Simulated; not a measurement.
# CaBr: one candidate of a structure search, part 2 of 2

Where does this trial cell of CaBr go when cell and atoms are let free?

DFT PBE, scalar-relativistic, plane waves, PAW. The steps go on from the part before.

## 4. A run with other settings

The input, input.yaml:

```yaml
crystal:
  lattice:
    - [1.9140165048, -3.7216591338, 0.0]
    - [1.9140165048, 3.7216591338, 0.0]
    - [0.0, 0.0, 4.7065045586]
  atoms:
    - { symbol: Ca, position: [0.0, 0.0, 0.0] }
    - { symbol: Br, position: [0.5, 0.5, 0.5] }
basis:
  ecutwfc: 420
kpoints:
  mp_grid: { grid: [11, 11, 7] }
hamiltonian:
  xc: pbe
scf:
  occupations: { method: tetrahedron }
  initial_density: { chi_scale: 0.0 }
output:
  forces: true
  eigenvalues: true
  stress: true
```

Started as:

```
dft run input.yaml --threads 1 --pin off --max-ram 2048MiB --backend cpu --events-out ev --progress --plain --runs-dir out
```

The log of the run (excerpt; [...] marks lines left out):

```text
Warning: output.forces, output.stress, relax.cell or npt_langevin: where a Kohn–Sham band that disperses or a degenerate level is filled in part under the method tetrahedron, the forces or the stress that this run publishes need not agree with its energy (scf.occupations.method in the [...]
Warning: RAYON_NUM_THREADS=1 ignored (pool sized by the plan → 1); use --threads N
[...]
Pseudopotentials: kind: paw
Pseudopotential: Ca, paw, valence charge 10, recommended cutoff 420 eV (normal), Ca.paw
Pseudopotential: Br, paw, valence charge 7, recommended cutoff 420 eV (normal), Br.paw
Functional definition: PBE
[...]
Crystal: 2 atoms, lattice volume = 67.052 Å³
Basis set: ecut = 420 eV, 1309 PW (Γ), exchange–correlation on 60×60×64 points (8 copies of the dense FFT grid, shifted against one another)
Bands: 13, of which v1, the nominal top of the filled ones, is band 9 counted from 1 (8 counted from 0)
Symmetry: 8 space group operations
Space group: Cmmm (ITA 65), of the structure as read, at distance tolerance 4.1e-5 Å
k-points: 144 of 847
[...]
SCF iter   8: F=-4602.451827 eV  HF=-4602.451827 eV  |F-HF|=1.46e-8  |Δ(HF+E_count)|=   7.90e-7  Δρ=4.26e-6  dr2=2.10e-8  ethr=5.88e-10  ⟨swp⟩=5.4  Hψ=6919  notcnv=0
[...]
SCF converged after 8 iterations
Stability not checked: this state was not tested for a lower state beside it, because cold or Methfessel-Paxton smearing, or corrected tetrahedra, fill the levels in a way that the test cannot read (fill_not_monotonic; see scf.lower_state_search)
Free energy (F): -4602.451827 eV
[...]
E sigma→0 (E₀):  -4602.451827 eV
Fermi energy:    6.316642 eV
[...]
--- Forces (eV/Å), atoms counted from 1 ---
  atom   1  Ca     0.00000000    -0.00000000     0.00000000
  atom   2  Br    -0.00000000     0.00000000     0.00000000
[...]
--- Stress (GPa, compression-positive) ---
        0.029953       0.000000      -0.000000
        0.000000       0.022618       0.000000
       -0.000000       0.000000       0.114115
  P = ⅓ Tr σ = 0.0556 GPa (0.556 kbar)
--- Band table (eV; the first three rows and the last of 144) ---
  k-point 0: bands = ["-36.3152", "-17.3321", "-17.2932", "-17.2564", "-10.7268", "0.9908", "2.2301", "2.2875", "4.3066", "6.8711", "8.2552", "8.4352", "8.5120"]
[...]
```

It took 5.5 s on 1 thread of Arm Neoverse V2, shared host; peak memory 0.35 GiB.

## 5. Can this result be trusted?

This run ends as converged, with warnings (band table not solved further, tetrahedron derivatives may miss energy slope). Its log warns: «output.forces, output.stress, relax.cell or npt_langevin: where a Kohn–Sham band that disperses or a degenerate level is filled in part under the method tetrahedron ...»

The shortest distance in the input is 3.03 Å, between atoms 1 (Ca) and 2 (Br).


```tsv
run	ending	energy change	pressure (GPa)	gap (eV)	force (eV/Å)	cycles	time
step 3	converged	0	0.0	0.00	0.00	-	4.6 min
altered	converged	-0.5 meV/atom (σ→0)	0.1	0.00	0.00	8	5.5 s
```

Changing the k-point mesh, smearing and start moves the energy by -0.5 meV/atom (σ→0 values). More than one kind of setting changed, and this run alone doesn't tell their shares apart.

## 6. Relaxing again on a mesh for the new cell

The input, input.yaml:

```yaml
crystal:
  lattice:
    - [1.9140165048, -3.7216591338, 0.0]
    - [1.9140165048, 3.7216591338, 0.0]
    - [0.0, 0.0, 4.7065045586]
  atoms:
    - { symbol: Ca, position: [0.0, 0.0, 0.0] }
    - { symbol: Br, position: [0.5, 0.5, 0.5] }
basis:
  ecutwfc: 420
kpoints:
  mp_grid: { grid: [16, 16, 12] }
hamiltonian:
  xc: pbe
scf:
  occupations: { method: gaussian, width: 0.1 }
output:
  forces: true
  stress: true
  eigenvalues: true
  write_density: true
  write_potential: true
  elf: true
  volumetric_format: npy
relax:
  adjacent_minimum: "off"
  f_tol: 0.01
  max_steps: 80
  cell: { stress_tol: 0.05 }
```

Started as:

```
dft run input.yaml --threads 1 --pin off --max-ram 2048MiB --backend cpu --events-out ev --progress --plain --runs-dir out
```

The log of the run (excerpt; [...] marks lines left out):

```text
Warning: RAYON_NUM_THREADS=1 ignored (pool sized by the plan → 1); use --threads N
[...]
[... 4 set-up lines as earlier in the session ...]
[...]
Crystal: 2 atoms, lattice volume = 67.052 Å³
Basis set: ecut = 420 eV, 1309 PW (Γ), exchange–correlation on 60×60×64 points (8 copies of the dense FFT grid, shifted against one another)
Bands: 13, of which v1, the nominal top of the filled ones, is band 9 counted from 1 (8 counted from 0)
[... 2 set-up lines as earlier in the session ...]
k-points: 511 of 3072
[...]
SCF iter   1: F=—  HF=-4602.457962 eV  |F-HF|=—  |Δ(HF+E_count)|=         —  Δρ=2.07e-3  dr2=5.67e-3  ethr=1.77e-3  ⟨swp⟩=6.8  Hψ=46456  notcnv=0
[...]
--- Forces (eV/Å), atoms counted from 1 ---
  atom   1  Ca     0.00000000     0.00000000     0.00000000
  atom   2  Br    -0.00000000    -0.00000000     0.00000000
[...]
--- Stress (GPa, compression-positive) ---
       -0.004155       0.000000      -0.000000
        0.000000       0.002304       0.000000
       -0.000000       0.000000      -0.000339
  P = ⅓ Tr σ = -0.0007 GPa (-0.007 kbar)
--- Band table (eV; the first three rows and the last of 511) ---
  k-point 0: bands = ["-36.3144", "-17.3335", "-17.2891", "-17.2570", "-10.7295", "0.9890", "2.2279", "2.2860", "4.3058", "6.8723", "8.2551", "8.4356", "8.5131"]
[...]
--- Relaxed structure (1 steps of the walk, 1 accepted, 1 SCFs on fresh bases) ---
  F+E_penalty+E_count = -4602.45669992 eV   max|allowed force component| = 6.705e-30 eV/Å   (the final SCF, on the basis selected at the relaxed cell)
  cell:  # Å, volume = 67.0518 Å³
    - [1.9140165048, -3.7216591338, 0.0]
    - [1.9140165048, 3.7216591338, 0.0]
    - [0.0, 0.0, 4.7065045586]
  atoms:
    - { symbol: Ca, position: [0.0, 0.0, 0.0] }
    - { symbol: Br, position: [0.4999999999999999, 0.4999999999999999, 0.5] }
```

It took 47 s on 1 thread of Arm Neoverse V2, shared host; peak memory 0.67 GiB.

The steps of the relaxation:

```csv
step,E - E(step 1) (eV/cell),largest force component (eV/Å),pressure (GPa),volume (Å³)
1,0.0000,0.0000,0.00,67.05
2,0.0000,0.0000,0.00,67.05
```

Step 1 is the start. Step 2 repeats the geometry before it on a plane-wave basis chosen anew for that cell, so its energy need not be comparable with the rows above.

Lengths and angles in the start's conventional setting:

|  | before | after | change |
| --- | --- | --- | --- |
| a (Å) | 3.828 | 3.828 | 0.0 % |
| b (Å) | 7.443 | 7.443 | 0.0 % |
| c (Å) | 4.707 | 4.707 | 0.0 % |
| volume (Å³/atom) | 33.53 | 33.53 | 0.0 % |
| shortest distance (Å) | 3.033 | 3.033 | 0.0 % |
| space group (0.01 Å) | Cmmm | Cmmm | same |

The run keeps the 8 symmetry operations of the start, so it could not have lowered the symmetry.

Axes a, b and c in the maps are those of this run's conventional cell (a, b, c = 3.828, 7.443, 4.707 Å).

Density in a lattice plane of the grid's cell (edges 3.83 and 4.71 Å, at 0.000 of the third edge), which holds Ca and Br.

Ten even steps from '0' (0.05 e/Å³) to '9' (6.93 e/Å³):
```
88631000000000001368
65320000000000000235
22100000000000000012
00000000000000000000
00000000000000000000
00000000000000000000
00000001111111000000
00000011111111100000
00000011100011100000
00000011100011100000
00000011100011100000
00000011111111100000
00000001111111000000
00000000000000000000
00000000000000000000
00000000000000000000
22100000000000000012
65320000000000000235
88631000000000001368
99741000000000001479
```
Columns run along the first of these edges and rows up along the second, over one cell in 20 and 20 even steps from the bottom left corner. Atoms in the plane (fractional): Ca at (0.00, 0.00), Br at (0.50, 0.50).

ELF in the same plane.

Values, 12 rows by 10 columns:
```
0.86 0.87 0.69 0.07 0.07 0.15 0.07 0.07 0.69 0.87
0.82 0.69 0.14 0.06 0.28 0.38 0.28 0.06 0.14 0.69
0.10 0.04 0.09 0.52 0.73 0.76 0.73 0.52 0.09 0.04
0.03 0.12 0.63 0.83 0.87 0.86 0.87 0.83 0.63 0.12
0.05 0.33 0.79 0.88 0.54 0.09 0.54 0.88 0.79 0.33
0.06 0.37 0.82 0.86 0.09 0.03 0.09 0.86 0.82 0.37
0.05 0.33 0.79 0.88 0.54 0.09 0.54 0.88 0.79 0.33
0.03 0.12 0.63 0.83 0.87 0.86 0.87 0.83 0.63 0.12
0.10 0.04 0.09 0.52 0.73 0.76 0.73 0.52 0.09 0.04
0.82 0.69 0.14 0.06 0.28 0.38 0.28 0.06 0.14 0.69
0.86 0.87 0.69 0.07 0.07 0.15 0.07 0.07 0.69 0.87
0.75 0.84 0.80 0.13 0.06 0.13 0.06 0.13 0.80 0.84
```
Columns run along the first of these edges and rows up along the second, over one cell in 10 and 12 even steps from the bottom left corner. Atoms in the plane (fractional): Ca at (0.00, 0.00), Br at (0.50, 0.50).

Both are smooth fields of the valence electrons: close to the nuclei they are not physical.

The highest ELF values outside the cores: 0.89 in the shell around Br, 0.8 Å from Br; 0.67 between the atoms, 2.1 Å from Ca.

## 7. A further run, with the input changed

The input, input.yaml:

```yaml
crystal:
  lattice:
    - [1.9140165048, -3.7216591338, 0.0]
    - [1.9140165048, 3.7216591338, 0.0]
    - [0.0, 0.0, 4.7065045586]
  atoms:
    - { symbol: Ca, position: [0.0, 0.0, 0.0] }
    - { symbol: Br, position: [0.5, 0.5, 0.5] }
  symmetry: { detect: false }
basis:
  ecutwfc: "500 eV"
kpoints:
  mp_grid: { grid: [16, 16, 12] }
hamiltonian:
  xc: pbe
scf:
  occupations: { method: gaussian, width: 0.1 }
output:
  forces: true
  eigenvalues: true
  stress: true
```

Started as:

```
dft run input.yaml --threads 1 --pin off --max-ram 2048MiB --backend cpu --events-out ev --progress --plain --runs-dir out
```

The log of the run:

```text
Warning: RAYON_NUM_THREADS=1 ignored (pool sized by the plan → 1); use --threads N
[... 9 set-up lines as earlier in the session ...]
Crystal: 2 atoms, lattice volume = 67.052 Å³
Basis set: ecut = 500 eV, 1719 PW (Γ), exchange–correlation on 64×64×72 points (8 copies of the dense FFT grid, shifted against one another)
Bands: 13, of which v1, the nominal top of the filled ones, is band 9 counted from 1 (8 counted from 0)
Symmetry: 1 space group operations
k-points: 1540 of 3072 (time reversal used)
[... 8 set-up lines as earlier in the session ...]
SCF iter   1: F=—  HF=-4602.458836 eV  |F-HF|=—  |Δ(HF+E_count)|=         —  Δρ=2.08e-3  dr2=5.68e-3  ethr=1.77e-3  ⟨swp⟩=6.8  Hψ=140772  notcnv=0
preconditioner: auto → Kerker (q_TF=auto, 2.171 Å⁻¹)  [metal: Δε(μ)=0.003 eV  Ē_g=6.445 eV  σ=0.100 eV  W_gap=0.02  n_scr=12 (ndim 8)  ℏωp=12.0 eV  f_vac=0.000  D(μ)=2.39/eV (n_scr^D=20)]
SCF iter   2: F=—  HF=-4602.458489 eV  |F-HF|=—  |Δ(HF+E_count)|=   3.47e-4  Δρ=1.37e-3  dr2=3.27e-3  ethr=3.34e-5  ⟨swp⟩=1.3  Hψ=33063  notcnv=0
SCF iter   3: F=—  HF=-4602.457632 eV  |F-HF|=—  |Δ(HF+E_count)|=   8.56e-4  Δρ=5.67e-4  dr2=3.24e-4  ethr=1.92e-5  ⟨swp⟩=2.0  Hψ=25323  notcnv=0
SCF iter   4: F=—  HF=-4602.457584 eV  |F-HF|=—  |Δ(HF+E_count)|=   4.83e-5  Δρ=2.35e-4  dr2=7.40e-5  ethr=1.91e-6  ⟨swp⟩=2.1  Hψ=28301  notcnv=0
SCF iter   5: F=—  HF=-4602.457584 eV  |F-HF|=—  |Δ(HF+E_count)|=   4.40e-8  Δρ=5.77e-5  dr2=4.07e-6  ethr=4.36e-7  ⟨swp⟩=2.6  Hψ=27415  notcnv=0
SCF iter   6: F=—  HF=-4602.457585 eV  |F-HF|=—  |Δ(HF+E_count)|=   1.58e-6  Δρ=1.98e-5  dr2=6.01e-7  ethr=2.39e-8  ⟨swp⟩=2.1  Hψ=25720  notcnv=0
```

It took 2.1 min on 1 thread of Arm Neoverse V2, shared host.

## 8. Why it ended so

The job was cancelled at its limit on wall time. What it printed up to there is unfinished.

The size of the job: 2 atoms, 13 bands, 6 SCF cycles over all loops.


## 9. Results

The summary covers parts 1 to 2. Changes of volume or cell count from the first structure of part 1.

| quantity | value |
| --- | --- |
| symmetry at the end (tolerance 0.05 Å) | space group Cmmm (No. 65) |
| conventional cell | a = 3.828 Å, b = 7.443 Å, c = 4.707 Å, α = 90.00°, β = 90.00°, γ = 90.00° |
| volume | 33.53 Å³/atom |
| energy over the elements | -1.20 eV/atom |
| gap on the mesh | none (metal) |

The space group Cmmm (No. 65) is kept, and the volume per atom shrinks by 13.9 % from the first guess. A negative formation energy is needed for stability but isn't enough; other structures and compounds were not set against it here. No finished test with a distortion of lower symmetry is shown, so the end may be a saddle point. The final runs have no spin polarisation, so no magnetic state was tried and one may lie lower.
